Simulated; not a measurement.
# NaMoO2: how the settings move a single-point run

Aim: see which settings change the result for NaMoO2, by how much, and at what cost.

Computed with an electronic-structure code (reference: DFT, PBEsol+U, PAW with the program's default frozen-core files, scalar-relativistic, unless a step's input says otherwise).

### 1 Starting point

The structure is trigonal, space group R-3m (No. 166). The conventional cell has a = 3.234 Å, b = 3.234 Å, c = 15.658 Å, α = 90.00°, β = 90.00°, γ = 120.00°. Around Na (site symmetry -3m) lie 6 O at 2.42 Å. Mo (site symmetry -3m) is surrounded by 6 O at 2.15 Å. O (site symmetry 3m) has 3 Mo at 2.15 Å and 3 Na at 2.42 Å in its first shell of neighbours.

As a file:

```cif
data_structure
_symmetry_space_group_name_H-M 'P 1'
_symmetry_Int_Tables_number 1
_cell_length_a 5.5432
_cell_length_b 5.5432
_cell_length_c 5.5432
_cell_angle_alpha 33.916
_cell_angle_beta 33.916
_cell_angle_gamma 33.916
_cell_volume 47.26
loop_
_atom_site_label
_atom_site_type_symbol
_atom_site_fract_x
_atom_site_fract_y
_atom_site_fract_z
_atom_site_occupancy
Na1 Na 0.50000 0.50000 0.50000 1
Mo1 Mo 0.00000 0.00000 0.00000 1
O1 O 0.26510 0.26510 0.26510 1
O2 O 0.73490 0.73490 0.73490 1
```

### 2 Reference

The input, input.yaml:

```yaml
crystal:
  lattice:
    - [1.616775398, 0.9334457113, 5.2193168099]
    - [-1.616775398, 0.9334457113, 5.2193168099]
    - [0.0, -1.8668914225, 5.2193168099]
  atoms:
    - { symbol: Na, position: [0.5, 0.5, 0.5] }
    - { symbol: Mo, position: [0.0, 0.0, 0.0], spin: 1.5 }
    - { symbol: O, position: [0.26510395, 0.26510395, 0.26510395] }
    - { symbol: O, position: [0.73489605, 0.73489605, 0.73489605] }
magnetization:
  spin_polarized: true
kpoints:
  mp_grid: { grid: [9, 9, 9] }
scf:
  occupations: { method: fermi_dirac, width: 0.05 }
hamiltonian:
  xc: pbesol
  pseudopotentials: { kind: paw }
  hubbard: { sites: [{ species: Mo, l: d, u_eff: 3 }] }
output:
  forces: true
  stress: true
  eigenvalues: true
  hubbard: { sites: [{ species: Mo, l: d }] }
  populations: true
```

On the command line:

```
$ dft run input.yaml --threads 2 --pin off --max-ram 6144MiB --backend cpu --events-out ev --progress --plain --runs-dir out
```

The main lines of its log:

```text
[...]
Basis set: ecut = 420 eV, 923 PW (Γ), FFT grids on a1−a3, a2−a3, a3, exchange–correlation on 48×48×80 points (8 copies of the dense FFT grid, shifted against one another)
[...]
Magnetic group: BNS 166.97 (UNI 1327), of the structure as read, at distance tolerance 3.6e-5 Å
k-points: 85 of 729
[...]
SCF iter   1: F=—  HF=-7495.128482 eV  |F-HF|=—  |Δ(HF+E_count)|=         —  Δρ=6.98e-2 (↑6.98e-2 ↓5.34e-2)  dr2=1.29e1  dr2_m=2.35e-1  M=1.496 μB ∫|m|=1.503 μB  β_m=0.30  ethr=3.10e-3  ⟨swp⟩=5.8  Hψ=15609  notcnv=0
preconditioner: auto → Kerker (q_TF=auto, 2.595 Å⁻¹)  [metal: Δε(μ)=0.009 eV  Ē_g=11.761 eV  σ=0.050 eV  W_gap=0.04  n_scr=16 (ndim 8)  ℏωp=23.5 eV  f_vac=0.000  D(μ)=2.97/eV (n_scr^D=28)]
[...]
SCF iter   2: F=—  HF=-7493.866088 eV  |F-HF|=—  |Δ(HF+E_count)|=    1.26e0  Δρ=4.03e-2 (↑4.03e-2 ↓4.03e-2)  dr2=5.04e0  dr2_m=1.28e-1  M=1.923 μB ∫|m|=1.927 μB  β_m=1.00  ethr=3.10e-3  ⟨swp⟩=2.9  Hψ=8865  notcnv=0  defer=46
[...]
SCF iter  12: F=—  HF=-7493.803684 eV  |F-HF|=—  |Δ(HF+E_count)|=   4.55e-6  Δρ=1.99e-5 (↑1.99e-5 ↓1.63e-5)  dr2=7.21e-7  dr2_m=1.70e-8  M=3.000 μB ∫|m|=3.013 μB  β_m=0.97  ethr=2.75e-8  ⟨swp⟩=2.0  Hψ=6410  notcnv=0  defer=100
SCF iter  13: F=-7493.803685 eV  HF=-7493.803685 eV  |F-HF|=4.79e-9  |Δ(HF+E_count)|=   3.56e-7  Δρ=5.27e-6 (↑4.25e-6 ↓5.27e-6)  dr2=3.19e-8  dr2_m=1.08e-9  M=3.000 μB ∫|m|=3.013 μB  ethr=2.86e-10  ⟨swp⟩=5.3  Hψ=16149  notcnv=0
[...]
SCF converged after 13 iterations
Magnetization: 3.0000 μB (19.0000 up, 16.0000 down)
[...]
Free energy (F): -7493.803685 eV
[...]
E sigma→0 (E₀):  -7493.803685 eV
Fermi energy:    11.994237 eV
[...]
  P = ⅓ Tr σ = -0.0909 GPa (-0.909 kbar)
[...]
```

It took 8.6 s on 2 threads of Arm Neoverse V2, shared host; peak memory 0.5 GiB.

### 3 Variant: mp_grid.grid [3, 3, 3], lower_state_search light

Edit input.yaml of step 2 so:

```diff
@@ -13,5 +13,6 @@
 kpoints:
-  mp_grid: { grid: [9, 9, 9] }
+  mp_grid: { grid: [3, 3, 3] }
 scf:
   occupations: { method: fermi_dirac, width: 0.05 }
+  lower_state_search: light
 hamiltonian:
@@ -24,3 +25,2 @@
   eigenvalues: true
-  hubbard: { sites: [{ species: Mo, l: d }] }
   populations: true
```

On the command line:

```
$ dft run input.yaml --threads 2 --pin off --max-ram 6144MiB --backend cpu --events-out ev --progress --plain --runs-dir out
```

Standard output:

```text
basis.fft_grid_basis auto: the FFT boxes are laid along the combinations [[1, 0, -1], [0, 1, -1], [0, 0, 1]] of the cell's own vectors, 3.234, 3.234 and 5.543 Å long. The dense box has 24×24×40 points. Along the cell's own vectors, as sized, it would have 40×40×40, 2.78 times as many. Of the 12 symmetry operations that the crystal satisfies within crystal.symmetry.tolerance (time reversal apart; of a slab, those that keep its plane) the dense box along the cell's own vectors carries 12, and the one as laid loses 8 of those. basis.fft_grid_basis: typed keeps the cell's own vectors: state it where this run's energies or levels are differenced outside the engine with another run's, or held beside a run that keeps those vectors.
Na: projections on atomic orbitals take those of the free atom [He] 2s2 2p6 3s1, of charge +0.00 (hamiltonian.pseudopotentials.projection_atoms); the dataset's partial waves leave at most 1.8e-8 of an orbital's norm unspanned inside its sphere
Mo: projections on atomic orbitals take those of the free atom [Ar 3d10] 4s2 4p6 4d5 5s1, of charge +0.00 (hamiltonian.pseudopotentials.projection_atoms); the dataset's partial waves leave at most 6.0e-6 of an orbital's norm unspanned inside its sphere
O: projections on atomic orbitals take those of the free atom [He] 2s2 2p4, of charge +0.00 (hamiltonian.pseudopotentials.projection_atoms); the dataset's partial waves leave at most 1.9e-8 of an orbital's norm unspanned inside its sphere
Engine: dft
Pseudopotentials: kind: paw
Pseudopotential: Na, paw, valence charge 9, recommended cutoff 420 eV (normal)
Pseudopotential: Mo, paw, valence charge 14, recommended cutoff 420 eV (normal)
Pseudopotential: O, paw, valence charge 6, recommended cutoff 420 eV (normal)
Functional definition: PBEsol
  exchange = pbesol_x
  correlation = pbesol_c
Crystal: 4 atoms, lattice volume = 47.261 Å³
Basis set: ecut = 420 eV, 923 PW (Γ), FFT grids on a1−a3, a2−a3, a3, exchange–correlation on 48×48×80 points (8 copies of the dense FFT grid, shifted against one another)
Bands: 23, of which v1, the nominal top of the filled ones, is band 18 counted from 1 (17 counted from 0)
Symmetry: 12 space group operations
Space group: R-3m (ITA 166), of the structure as read, at distance tolerance 3.6e-5 Å
Magnetic group: BNS 166.97 (UNI 1327), of the structure as read, at distance tolerance 3.6e-5 Å
k-points: 6 of 27
Non-local potential: Na, projectors of the file, l = 0: 3, l = 1: 2, l = 2: 1
Non-local potential: Mo, projectors of the file, l = 0: 3, l = 1: 2, l = 2: 2, l = 3: 1
Non-local potential: O, projectors of the file, l = 0: 2, l = 1: 2, l = 2: 1
PAW form: soft (Blöchl's): semilocal exchange-correlation on the pseudo side does not see the compensation charge
PAW frozen core: Na, regenerated for the run's functional, and the local potential with it (the file was generated under x = pbe(κ = 0.804, μ = 0.2195149727645171), c = pbe(β = 0.06672455060314922))
PAW frozen core: Mo, regenerated for the run's functional, and the local potential with it (the file was generated under x = pbe(κ = 0.804, μ = 0.2195149727645171), c = pbe(β = 0.06672455060314922))
PAW frozen core: O, regenerated for the run's functional, and the local potential with it (the file was generated under x = pbe(κ = 0.804, μ = 0.2195149727645171), c = pbe(β = 0.06672455060314922))
PAW one-centre angular grid: Na, 110 points (default); XC on 64 Gauss nodes
PAW one-centre angular grid: Mo, 590 points (default); XC on 64 Gauss nodes
PAW one-centre angular grid: O, 110 points (default); XC on 64 Gauss nodes
Initial density: superposition of atomic densities (chi_scale 0.1, normalization cell, long waves kept (reshape's long-wave potential 0.17 eV rms))
Starting moments: Σ|m| = 1.5 μB on 1 of 4 sites
Initial wavefunctions: pseudopotential atomic-orbital guess
Functional: x = pbesol(κ = 0.804, μ = 0.12345679012345678), c = pbesol(β = 0.046)
SCF iter   1: F=—  HF=-7495.152964 eV  |F-HF|=—  |Δ(HF+E_count)|=         —  Δρ=7.03e-2 (↑7.03e-2 ↓5.23e-2)  dr2=1.24e1  dr2_m=2.48e-1  M=1.329 μB ∫|m|=1.344 μB  β_m=0.30  ethr=3.10e-3  ⟨swp⟩=5.9  Hψ=1168  notcnv=0
preconditioner: auto → Kerker (q_TF=auto, 2.595 Å⁻¹)  [metal: Δε(μ)=0.078 eV  Ē_g=11.757 eV  σ=0.050 eV  W_gap=0.37  n_scr=16 (ndim 8)  ℏωp=23.5 eV  f_vac=0.000  D(μ)=3.91/eV (n_scr^D=36)]
spin=Collinear: Kerker preconditioning applied to the charge; magnetization (m = ρ↑ − ρ↓) channel mixes plain (no charge-response kernel on spin).
SCF iter   2: F=—  HF=-7493.883174 eV  |F-HF|=—  |Δ(HF+E_count)|=    1.27e0  Δρ=4.21e-2 (↑4.21e-2 ↓3.86e-2)  dr2=5.42e0  dr2_m=1.10e-1  M=1.655 μB ∫|m|=1.662 μB  β_m=0.30  ethr=3.10e-3  ⟨swp⟩=2.7  Hψ=613  notcnv=0  defer=3
SCF iter   3: F=—  HF=-7492.953707 eV  |F-HF|=—  |Δ(HF+E_count)|=   9.29e-1  Δρ=3.26e-2 (↑3.26e-2 ↓3.25e-2)  dr2=8.31e-1  dr2_m=3.30e-1  M=2.593 μB ∫|m|=2.596 μB  β_m=1.00  ethr=3.10e-3  ⟨swp⟩=2.5  Hψ=580  notcnv=0  defer=3
SCF iter   4: F=—  HF=-7493.404968 eV  |F-HF|=—  |Δ(HF+E_count)|=   4.51e-1  Δρ=1.55e-2 (↑1.55e-2 ↓1.42e-2)  dr2=2.74e-1  dr2_m=4.98e-2  M=3.000 μB ∫|m|=3.008 μB  β_m=1.00  ethr=2.38e-3  ⟨swp⟩=2.7  Hψ=558  notcnv=0  defer=4
SCF iter   5: F=—  HF=-7493.585977 eV  |F-HF|=—  |Δ(HF+E_count)|=   1.81e-1  Δρ=7.12e-3 (↑7.12e-3 ↓6.43e-3)  dr2=1.05e-1  dr2_m=1.11e-3  M=3.000 μB ∫|m|=3.013 μB  β_m=0.30  ethr=7.83e-4  ⟨swp⟩=2.8  Hψ=431  notcnv=0  defer=4
Mixer restart at iter 5: flushing history
spin-set hold released at iteration 5 (site moments contracting): the magnetisation degrees of freedom join the quasi-Newton model from the next iteration; the mixer history was flushed
SCF iter   6: F=—  HF=-7493.691852 eV  |F-HF|=—  |Δ(HF+E_count)|=   1.06e-1  Δρ=5.28e-3 (↑5.21e-3 ↓5.28e-3)  dr2=7.67e-2  dr2_m=7.08e-4  M=3.000 μB ∫|m|=3.013 μB  β_m=0.65  ethr=3.00e-4  ⟨swp⟩=1.5  Hψ=337  notcnv=0  defer=4
SCF iter   7: F=—  HF=-7493.793062 eV  |F-HF|=—  |Δ(HF+E_count)|=   1.01e-1  Δρ=2.36e-3 (↑2.36e-3 ↓2.23e-3)  dr2=2.39e-2  dr2_m=4.06e-5  M=3.000 μB ∫|m|=3.014 μB  β_m=0.70  ethr=2.19e-4  ⟨swp⟩=2.8  Hψ=453  notcnv=0  defer=5
SCF iter   8: F=—  HF=-7493.789115 eV  |F-HF|=—  |Δ(HF+E_count)|=   3.95e-3  Δρ=1.35e-3 (↑1.26e-3 ↓1.35e-3)  dr2=1.12e-2  dr2_m=8.30e-6  M=3.000 μB ∫|m|=3.014 μB  β_m=0.85  ethr=6.83e-5  ⟨swp⟩=1.8  Hψ=364  notcnv=0  defer=5
SCF iter   9: F=—  HF=-7493.786025 eV  |F-HF|=—  |Δ(HF+E_count)|=   3.09e-3  Δρ=4.40e-4 (↑4.29e-4 ↓4.40e-4)  dr2=5.56e-4  dr2_m=3.94e-6  M=3.000 μB ∫|m|=3.014 μB  β_m=0.84  ethr=3.20e-5  ⟨swp⟩=2.0  Hψ=406  notcnv=0  defer=5
SCF iter  10: F=—  HF=-7493.785894 eV  |F-HF|=—  |Δ(HF+E_count)|=   1.31e-4  Δρ=1.63e-4 (↑1.48e-4 ↓1.63e-4)  dr2=7.43e-5  dr2_m=6.56e-7  M=3.000 μB ∫|m|=3.014 μB  β_m=0.92  ethr=1.59e-6  ⟨swp⟩=2.0  Hψ=454  notcnv=0  defer=5
SCF iter  11: F=—  HF=-7493.785904 eV  |F-HF|=—  |Δ(HF+E_count)|=   1.06e-5  Δρ=6.60e-5 (↑6.60e-5 ↓6.52e-5)  dr2=1.11e-5  dr2_m=9.05e-8  M=3.000 μB ∫|m|=3.014 μB  β_m=0.96  ethr=2.12e-7  ⟨swp⟩=2.0  Hψ=411  notcnv=0  defer=5
SCF iter  12: F=—  HF=-7493.785910 eV  |F-HF|=—  |Δ(HF+E_count)|=   5.99e-6  Δρ=1.75e-5 (↑1.75e-5 ↓1.55e-5)  dr2=6.22e-7  dr2_m=1.39e-8  M=3.000 μB ∫|m|=3.014 μB  β_m=0.98  ethr=3.18e-8  ⟨swp⟩=2.1  Hψ=368  notcnv=0  defer=5
iter 13 met the thresholds in force, and the SCF goes on: an eigenvalue changes by 0.08 meV, over its tolerance of 0.06 meV (output.eigenvalues, Limitations)
SCF iter  13: F=-7493.785911 eV  HF=-7493.785911 eV  |F-HF|=4.49e-9  |Δ(HF+E_count)|=   4.09e-7  Δρ=4.24e-6 (↑3.81e-6 ↓4.24e-6)  dr2=2.55e-8  dr2_m=2.81e-10  M=3.000 μB ∫|m|=3.014 μB  β_m=0.99  ethr=2.86e-10  ⟨swp⟩=4.8  Hψ=1107  notcnv=0
SCF iter  14: F=-7493.785911 eV  HF=-7493.785911 eV  |F-HF|=1.12e-10  |Δ(HF+E_count)|=   9.13e-9  Δρ=1.09e-6 (↑1.09e-6 ↓8.75e-7)  dr2=1.84e-9  dr2_m=6.50e-11  M=3.000 μB ∫|m|=3.014 μB  ethr=7.30e-11  ⟨swp⟩=1.8  Hψ=808  notcnv=0
SCF 1 converged in 14 iterations: F = -7493.785911 eV  dr2 = 1.84e-9
SCF converged after 14 iterations
an eigenvalue changed by more than its tolerance at an iteration that met the thresholds in force, so the SCF went on 1 time: the last check found none over its tolerance
Magnetization: 3.0000 μB (19.0000 up, 16.0000 down)
Absolute magnetization: 3.0150 μB (∫|ρ↑−ρ↓|, with the PAW one-centre terms)
Spin contamination: 0.0110 ħ² per cell (⟨S²⟩ above its minimum at these occupations)
Per-site moments (μB) at R_I (Å): [(0.0021091657311489227, 0.9986393904351114), (1.7637309531515428, 0.8872699039635176), (0.07673097635366183, 0.8872699039635176), (0.07673097635366179, 0.8872699039635178)]
Free energy (F): -7493.785911 eV
Harris-Foulkes:  -7493.785911 eV  (|F-HF|=1.12e-10)
Internal energy: -7493.785911 eV  (E = F + TS)
E sigma→0 (E₀):  -7493.785911 eV
Fermi energy:    12.019704 eV
--- Per-component energies (eV) ---
  E_band       = -314.740128
  E_kinetic    = 912.486815
  E_local      = -2785.866686  (includes V_loc(G=0)·N_el)
  E_nonlocal   = 359.874380
  E_hartree    = 961.496348
  E_xc         = -366.320680
  E_vxc        = -464.880675  (∫ρ·V_xc dr)
  E_hubbard    = 1.731289  (on-site DFT+U / exact-exchange correction)
  E_vhub       = -3.268402  (the Hubbard potential's part of the band-sum identity)
  E_paw        = -3702.726559  (= ΣΔE_a)
  E_vpaw       = -256.083588  (= ΣTr[D̂ρ^β])
  E_aug_tail   = 0.004859  (compensation charges beyond the density's cutoff)
  E_ewald      = -2874.800245
  E_core_change = 0.334569  (= ΣΔE_core)
  E_smearing   = -0.000000  (= −TS)
  E_closure    = 0.000000  (closes the sum)
  Σ components = -7493.785911   (vs F -7493.785911, Δ=0.00e0)
--- Forces (eV/Å), atoms counted from 1 ---
  atom   1  Na     0.00000000     0.00000000    -0.00000000
  atom   2  Mo     0.00000000    -0.00000000     0.00000000
  atom   3  O     -0.00000000     0.00000000     0.05050781
  atom   4  O      0.00000000    -0.00000000    -0.05050781
  max |Σ_I F_I| component: 2.08e-17 eV/Å
--- Stress (GPa, compression-positive) ---
       -0.524394       0.000000      -0.000000
        0.000000      -0.524394       0.000000
       -0.000000       0.000000       0.866581
  P = ⅓ Tr σ = -0.0607 GPa (-0.607 kbar)
--- Band table (eV; the first three rows and the last of 12) ---
  k-point 0 ↑: bands = ["-50.5520", "-39.9691", "-24.8000", "-24.5995", "-24.5995", "-12.1242", "-12.0085", "-12.0085", "-8.0270", "-6.6578", "3.7734", "5.1635", "5.1635", "8.1976", "8.2526", "8.2526", "9.0381", "9.0381", "10.9853", "13.1741", "15.4020", "15.4020", "16.8415"]
  k-point 1 ↑: bands = ["-50.5224", "-39.9595", "-24.8836", "-24.7416", "-24.6589", "-12.1307", "-12.0862", "-12.0307", "-7.3093", "-6.9291", "4.2175", "5.5348", "5.8075", "5.8876", "7.1269", "7.8852", "9.7464", "10.3643", "10.8206", "14.1684", "15.4238", "16.9209", "18.5776"]
  k-point 2 ↑: bands = ["-50.5221", "-39.9617", "-24.8838", "-24.7418", "-24.6590", "-12.1285", "-12.0827", "-12.0302", "-7.2689", "-6.9741", "4.1283", "5.5255", "5.9114", "5.9505", "7.1026", "8.0156", "9.5556", "10.3412", "10.7121", "14.6293", "15.4468", "16.0889", "19.3394"]
  k-point 5 ↓: bands = ["-48.8427", "-39.9556", "-23.1061", "-22.8654", "-22.8169", "-12.1237", "-12.0849", "-12.0298", "-7.1133", "-6.7559", "5.3864", "6.0139", "6.4187", "7.2832", "7.7169", "8.2184", "13.1323", "14.6266", "14.9019", "15.0323", "16.6256", "17.9145", "19.0910"]
Occupation matrices written to <dir>
--- Löwdin populations: 4 sites ---
  site symbol       q [e]    m [muB]
     0     Na      8.2685     0.0100
     1     Mo     12.8982     2.8144
     2      O      6.8429     0.0754
     3      O      6.8429     0.0754
  spilling = 0.004216 (of n_electrons = 35.000000)
```

Wall time 1.8 s (2 threads of Arm Neoverse V2, shared host); peak memory 0.31 GiB.

Changing the k-point mesh and search for lower states moves the energy by +4.4 meV/atom, and the gap on the mesh goes from 1.88 to 2.15 eV and the largest force goes from 0.11 to 0.05 eV/Å. A gap read on a mesh depends on which points the mesh holds, and a coarse mesh shifts the density too. Cost: 14 SCF cycles against 13, 1.8 s against 8.6 s.

### 4 All runs together

| run | ending | energy change | pressure (GPa) | gap (eV) | abs. moment (μB) | force (eV/Å) | cycles | time |
| --- | --- | --- | --- | --- | --- | --- | --- | --- |
| reference | converged | 0 | -0.1 | 1.88 | 3.01 | 0.11 | 13 | 8.6 s |
| 1: mp_grid.grid [3, 3, 3], lower_state_search light | converged | +4.4 meV/atom | -0.1 | 2.15 | 3.01 | 0.05 | 14 | 1.8 s |

Times don't compare one to one where runs were asked for different outputs or read a saved state (see the inputs); cycles may leave out searches for a lower state.

Residual by cycle in the longest SCF loop of each run; runs are numbered as in the table. The quantity is the density residual dr2, in eV.

| cycle | reference | run 1 |
| --- | --- | --- |
| 1 | 12.9 | 12.4 |
| 2 | 5.04 | 5.42 |
| 3 | 0.878 | 0.831 |
| 5 | 0.0914 | 0.105 |
| 6 | 0.0692 | 0.0767 |
| 7 | 0.0195 | 0.0239 |
| 8 | 0.00545 | 0.0112 |
| 9 | 5.8e-4 | 5.6e-4 |
| 10 | 5.8e-5 | 7.4e-5 |
| 12 | 7.2e-7 | 6.2e-7 |
| 13 | 3.2e-8 | 2.6e-8 |
| 14 | - | 1.8e-9 |

**Reading.** Changing the k-point mesh and search for lower states moves the energy by +4.4 meV/atom, and the gap on the mesh goes from 1.88 to 2.15 eV and the largest force goes from 0.11 to 0.05 eV/Å. A gap read on a mesh depends on which points the mesh holds, and a coarse mesh shifts the density too. Cost: 14 SCF cycles against 13, 1.8 s against 8.6 s.
